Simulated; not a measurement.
**BeNa− (triplet): one geometry, many settings at distance Be1–Na2 = 9.389 Å**

Aim: run BeNa− (triplet) at one geometry under a spread of methods and options, and see what each costs and gives.

Program: an electronic-structure code, Gaussian basis. Level of theory: the settings change from run to run. These are calculated values, not measurements.

46 further runs of the same task are left out: 22 for a known fault of the program, 18 that didn't finish, 6 set aside as unsound or not needed.

## Step 1: The system

The geometry derives from a PBE0/def2-TZVPD stationary point (not a proven minimum). One bond is set to the value named and the two fragments are kept rigid.

2 atoms, charge -1, spin multiplicity 3.

Atoms are counted from 1 here; the program's logs count them from 0.

No contacts short enough for the rule that draws bonds.

Geometry (Å):

```
Be    0.0000    0.0000    0.0000
Na    0.0000    0.0000    9.3890
```

## Step 2: CCSD(T) on UHF/def2-SVPD

Contents of in.yaml:

```yaml
crystal:
  periodic: [false, false, false]
  atoms:
    - {symbol: Be, position_ang: [0.000000, 0.000000, 0.000000]}
    - {symbol: Na, position_ang: [0.000000, 0.000000, 9.389000]}
basis:
  gaussian: {orbitals: def2-SVPD}
total_charge: -1
magnetization: {spin_polarized: true, initial_magnetization: 2}
correlation: {method: ccsd_t, electrons: outside_noble_gas}
output: {forces: true}
```

Launch:

```console
> dft run in.yaml --threads 1 --pin off --events-out ev --progress --plain --max-ram 2393MiB
```

Standard output, cut to the lines that bear on the results:

```text
Functional definition: HF
  name "HF"
  cite "Fock, Z. Phys. 61, 126 (1930) doi:10.1007/BF01340294"
  parent pbe
[...]
313 factors; integrals over basis functions are off by at most 2.0e-4 eV
[...]
mean field -4798.18104313 eV, -176.3299010109 hartree, gradient 5.5e-7 eV, S^2 2.167663; 39 other end points of the search recorded, 0 dependent functions left out
determinant -4798.18104313 eV, -176.3299010109 hartree, with singles and doubles -4799.41418883 eV, -176.3752182796 hartree
determinant -4798.17657753 eV, -176.3297369032 hartree, with singles and doubles -4799.42234790 eV, -176.3755181202 hartree
determinant -4798.16783941 eV, -176.3294157834 hartree, with singles and doubles -4799.41376935 eV, -176.3752028641 hartree
determinant -4798.14290510 eV, -176.3284994644 hartree, with singles and doubles -4799.39491925 eV, -176.3745101358 hartree
determinant -4798.14254098 eV, -176.3284860832 hartree, with singles and doubles -4799.39259292 eV, -176.3744246446 hartree
determinant -4798.14075909 eV, -176.3284205999 hartree, with singles and doubles -4799.39451931 eV, -176.3744954383 hartree
determinant -4798.12589214 eV, -176.3278742498 hartree, with singles and doubles -4799.39138038 eV, -176.3743800845 hartree
determinant -4797.83095120 eV, -176.3170353699 hartree, with singles and doubles -4798.92007564 eV, -176.3570599550 hartree
[...]
determinant -4798.17657753 eV, -176.3297369032 hartree, with singles and doubles -4799.41706077 eV, -176.3753238216 hartree
determinant -4798.16783941 eV, -176.3294157834 hartree, with singles and doubles -4799.41778477 eV, -176.3753504281 hartree
determinant -4798.14290510 eV, -176.3284994644 hartree, with singles and doubles -4799.38029747 eV, -176.3739727951 hartree
determinant -4798.14254098 eV, -176.3284860832 hartree, with singles and doubles -4799.38031708 eV, -176.3739735158 hartree
determinant -4798.14075909 eV, -176.3284205999 hartree, with singles and doubles -4799.38030740 eV, -176.3739731600 hartree
determinant -4798.12589214 eV, -176.3278742498 hartree, with singles and doubles -4799.38042403 eV, -176.3739774462 hartree
determinant -4797.83095120 eV, -176.3170353699 hartree, with singles and doubles -4799.40091055 eV, -176.3747303120 hartree
[...]
6 core orbitals not correlated: weight in the atoms' cores, before any rotation towards them, 1.000 or more for the frozen orbitals, at most 0.000 for the correlated occupied ones
reference -4798.17657753 eV, -176.3297369032 hartree; 3, 1 occupied and 21, 23 virtual orbitals, 313 factors
second order -0.54213436 eV of doubles, -0.00000000 eV of singles
cycle   1  -1.24048155 eV  change    1.7e-6 eV  update   1.9e-6
[...]
cycle   4  -1.24047833 eV  change    1.3e-7 eV  update   3.3e-7
perturbative correction -0.00167411 eV, -0.0000615224 hartree
[...]
Total energy: -4799.41872997 eV, -176.3753851634 hartree
Atom 0 at     0.000000     0.000000     0.000000 Å, force    -0.000000    -0.000000     0.020905 eV/Å
Atom 1 at     0.000000     0.000000     9.389000 Å, force     0.000000    -0.000000    -0.020905 eV/Å
Dipole moment:    -0.000000    -0.000000    -1.595800 e Å
```

Run time: 6 s. Hardware: 1 thread of Arm Neoverse V1, shared host.

From the report: ⟨S²⟩ of the determinant 2.131 (pure triplet: 2.00); correlation -1.2422 eV; T1 0.078; largest double amplitude 0.09.

## Step 3: CCSD(T)/STO-3G

Contents of in.yaml:

```yaml
crystal:
  periodic: [false, false, false]
  atoms:
    - {symbol: Be, position_ang: [0.000000, 0.000000, 0.000000]}
    - {symbol: Na, position_ang: [0.000000, 0.000000, 9.389000]}
basis:
  gaussian: {orbitals: STO-3G, fitting: {mean_field: def2-universal-jkfit}}
total_charge: -1
magnetization: {spin_polarized: false, initial_magnetization: 2}
hamiltonian: {xc: {name: B3LYP}, pseudopotentials: {relativity: scalar}}
correlation: {method: ccsd_t, electrons: all}
scf: {lower_state_search: off}
```

Launched as before.

Standard output, cut to the lines that bear on the results:

```text
Functional definition: B3LYP
  name "B3LYP"
  cite "Stephens, Devlin, Chabalowski & Frisch, J. Phys. Chem. 98, 11623 (1994) doi:10.1021/j100096a001"
  cite "Becke, Phys. Rev. A 38, 3098 (1988) doi:10.1103/PhysRevA.38.3098"
  cite "Lee, Yang & Parr, Phys. Rev. B 37, 785 (1988) doi:10.1103/PhysRevB.37.785"
  cite "Vosko, Wilk & Nusair, Can. J. Phys. 58, 1200 (1980) doi:10.1139/p80-159"
[...]
163 factors; integrals over basis functions are off by at most 5.9e-3 eV
[...]
mean field -4748.50793454 eV, -174.5044479402 hartree, gradient 2.5e-7 eV, S^2 2.000000; 0 other end points of the search recorded, 0 dependent functions left out
reference -4733.71584699 eV, -173.9608487490 hartree; 9, 7 occupied and 5, 7 virtual orbitals, 163 factors
second order -1.56441838 eV of doubles, -0.05344236 eV of singles
cycle   1  -1.77612298 eV  change   -1.6e-1 eV  update   7.6e-2
[...]
cycle   8  -2.08885285 eV  change   -3.1e-6 eV  update   5.6e-7
perturbative correction -0.05851568 eV, -0.0021504117 hartree
Total energy: -4735.86321552 eV, -174.0397630871 hartree
Relativity: scalar
Checks for a lower state left out: stability, starts, cluster_reference, orbital_swaps, neighbouring_geometries, increment
```

It took 0.63 s on 1 thread of Arm Neoverse V1, shared host.

From the report: correlation -2.1474 eV; T1 0.003; largest double amplitude 0.19. The orbitals are Kohn-Sham ones, so correlation energy and T1 don't compare with those on Hartree-Fock orbitals.

## Step 4: HF/6-31++G**

Contents of in.yaml:

```yaml
crystal:
  periodic: [false, false, false]
  atoms:
    - {symbol: Be, position_ang: [0.000000, 0.000000, 0.000000]}
    - {symbol: Na, position_ang: [0.000000, 0.000000, 9.389000]}
basis:
  gaussian: {orbitals: "6-31++G**"}
total_charge: -1
magnetization: {spin_polarized: true, initial_magnetization: 2}
hamiltonian: {xc: hf}
output: {orbitals: {seedname: orbitals}}
```

The command is unchanged.

Standard output, cut to the lines that bear on the results:

```text
Functional definition: HF
  name "HF"
  cite "Fock, Z. Phys. 61, 126 (1930) doi:10.1007/BF01340294"
  parent pbe
[...]
349 factors; integrals over basis functions are off by at most 4.1e-4 eV
[...]
mean field -4800.12013492 eV, -176.4011613199 hartree, gradient 2.5e-6 eV, S^2 2.134879; 21 other end points of the search recorded, 0 dependent functions left out
reference -4800.12013492 eV, -176.4011613199 hartree; 9, 7 occupied and 33, 35 virtual orbitals, 349 factors
Total energy: -4800.12013492 eV, -176.4011613199 hartree
```

Run time: 2 s. Hardware: 1 thread of Arm Neoverse V1, shared host.

From the report: ⟨S²⟩ of the determinant 2.135 (pure triplet: 2.00).

## Step 5: All runs side by side

| level | correlated | functions | energy (eV) | time |
| --- | --- | --- | --- | --- |
| CCSD(T) on UHF/def2-SVPD | outside noble gas | 30 | -4799.4187 | 6 s |
| CCSD(T)/STO-3G (on B3LYP orbitals, relativity set) | all | 14 | -4735.8632 | 0.63 s |
| HF/6-31++G** |  | 42 | -4800.1201 | 2 s |

## Step 6: Outcome

```
quantity                                                       value
    runs                                                           3
quickest  CCSD(T)/STO-3G (on B3LYP orbitals, relativity set), 0.63 s
 slowest                               CCSD(T) on UHF/def2-SVPD, 6 s
```

What this shows: Total energies in different bases, with other cores or another treatment of relativity can't be set against each other. CCSD(T) on UHF/def2-SVPD took 10 times as long as CCSD(T)/STO-3G (on B3LYP orbitals, relativity set); the jobs differ in more than the method.

The anion's highest level is positive in at least one run, so there the basis alone may hold the extra electron.
